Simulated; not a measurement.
**W3N4 (111): surface energy and levels**

Aim: for W3N4, compute energy, relaxation and work function or band edges of the (111) face.

Method: DFT PBE, scalar-relativistic, plane waves, PAW.

4 further runs of the same task are left out: 4 set aside as unsound or not needed.

### Step 1. The starting structure

Symmetry: Pm-3m, No. 221, cubic system. Conventional cell: a = 4.216 Å, b = 4.216 Å, c = 4.216 Å, α = 90.00°, β = 90.00°, γ = 90.00°. W (site symmetry 4/mmm) is surrounded by 6 N at 2.11 Å. N (site symmetry m-3m) is surrounded by 6 W at 2.11 Å. N (site symmetry 4/mmm) is surrounded by 4 W at 2.11 Å.

Coordinates:

```
W N
1.0
     4.21614    0.00000    0.00000
     0.00000    4.21614    0.00000
     0.00000    0.00000    4.21614
W N
3 4
Cartesian
  2.1081 2.1081 0.0000
  0.0000 2.1081 2.1081
  2.1081 0.0000 2.1081
  2.1081 2.1081 2.1081
  2.1081 0.0000 0.0000
  0.0000 2.1081 0.0000
  0.0000 0.0000 2.1081
```

It is the result of an earlier relaxation at this level (volume 10.71 Å³/atom; gap on the mesh: none (metal)).

### Step 2. Bulk reference on the slab's mesh

input.yaml reads:

```yaml
crystal:
  lattice:
    - [5.9625177577, 0.0, 0.0]
    - [-2.9812588789, 5.1636918487, 0.0]
    - [2.9812588789, 1.7212306162, 2.4341876814]
  atoms:
    - { symbol: W, position: [0.0, 0.5, 0.0] }
    - { symbol: W, position: [0.5, 0.5, 0.0] }
    - { symbol: W, position: [0.5, 0.0, 0.0] }
    - { symbol: "N", position: [0.0, 0.5, 0.5] }
    - { symbol: "N", position: [0.5, 0.0, 0.5] }
    - { symbol: "N", position: [0.5, 0.5, 0.5] }
    - { symbol: "N", position: [0.0, 0.0, 0.5] }
basis:
  ecutwfc: 420
kpoints:
  mp_grid: { grid: [6, 6, 14] }
hamiltonian:
  xc: pbe
scf:
  occupations: { method: gaussian, width: 0.1 }
output:
  forces: true
  stress: true
  eigenvalues: true
  write_density: true
  write_potential: true
  elf: true
  volumetric_format: npy
```

Launch:

```console
$ dft run input.yaml --threads 4 --pin off --max-ram 10240MiB --backend cpu --events-out ev --progress --plain --runs-dir out
```

The log of the run, cut to the lines that bear on the results:

```text
Warning: crystal.symmetry: narrowed to the stabiliser of the k-point mesh — unitary ops 48 → 4; excluded 44 operations that carry a point of the 6×6×14 mesh (shift [0, 0, 0]) off the mesh (the run samples exactly the mesh kpoints.mp_grid names, as under crystal.symmetry.detect: false, and [...]
Warning: RAYON_NUM_THREADS=4 ignored (pool sized by the plan → 4); use --threads N
[...]
Pseudopotentials: kind: paw
Pseudopotential: W, paw, valence charge 14, recommended cutoff 420 eV (normal), W.paw
Pseudopotential: N, paw, valence charge 5, recommended cutoff 420 eV (normal), N.paw
Functional definition: PBE
[...]
Crystal: 7 atoms, lattice volume = 74.945 Å³
Basis set: ecut = 420 eV, 1419 PW (Γ), exchange–correlation on 80×80×60 points (8 copies of the dense FFT grid, shifted against one another)
[...]
SCF converged after 6 iterations
Free energy (F): -32690.831850 eV
[...]
E sigma→0 (E₀):  -32690.822434 eV
Entropy (-TS):   -0.018831 eV (-2.690 meV/atom)
Fermi energy:    18.761844 eV
[...]
--- Forces (eV/Å), atoms counted from 1 ---
  atom   1  W      0.00000000     0.00000000     0.00000000
  atom   2  W     -0.00000000     0.00000000     0.00000000
  atom   3  W      0.00000000     0.00000000    -0.00000000
  atom   4  N      0.00000000     0.00000000     0.00000000
  atom   5  N      0.00000000     0.00000000     0.00000000
  atom   6  N      0.00000000     0.00000000     0.00000000
  atom   7  N      0.00000000     0.00000000     0.00000000
[...]
--- Stress (GPa, compression-positive) ---
       -0.188128      -0.345984      -0.028752
       -0.345984       0.211380      -0.016600
       -0.028752      -0.016600      -0.439327
  P = ⅓ Tr σ = -0.1387 GPa (-1.387 kbar)
--- Band table (eV; the first three rows and the last of 152) ---
[...]
```


Bulk reference and slab share their plane, in-plane mesh and smearing. Its energy with the smearing taken to zero: -4670.1175 eV/atom.

### Step 3. The (111) slab

Planes are indexed in the bulk's conventional cell (Pm-3m (No. 221)), a = 4.216 Å, b = 4.216 Å, c = 4.216 Å, α = 90.00°, β = 90.00°, γ = 90.00°.

The slab is a (111) slab, 12.2 Å thick as cut, with 15 Å of vacuum; its outer planes are N (top) and N (bottom).

The slab as cut. Layers, bottom to top:

| plane | atoms per cell | height over the lowest (Å) |
| --- | --- | --- |
| 1 | N4 | 0.00 |
| 2 | W3 | 1.22 |
| 3 | N4 | 2.43 |
| 4 | W3 | 3.65 |
| 5 | N4 | 4.87 |
| 6 | W3 | 6.09 |
| 7 | N4 | 7.30 |
| 8 | W3 | 8.52 |
| 9 | N4 | 9.74 |
| 10 | W3 | 10.95 |
| 11 | N4 | 12.17 |

(Part 1 of 3 ends here.)

Wall-clock times, where recorded: PBE single point (2 runs, 7 to 39 atoms), 3.6 to 26 s each; PBE relaxation (39 atoms), 4 min. They ran on 4 threads of Intel Xeon 6975P-C (Granite Rapids). This isn't a like-for-like benchmark. The hosts were shared, so the times are rough. The program was a development build.
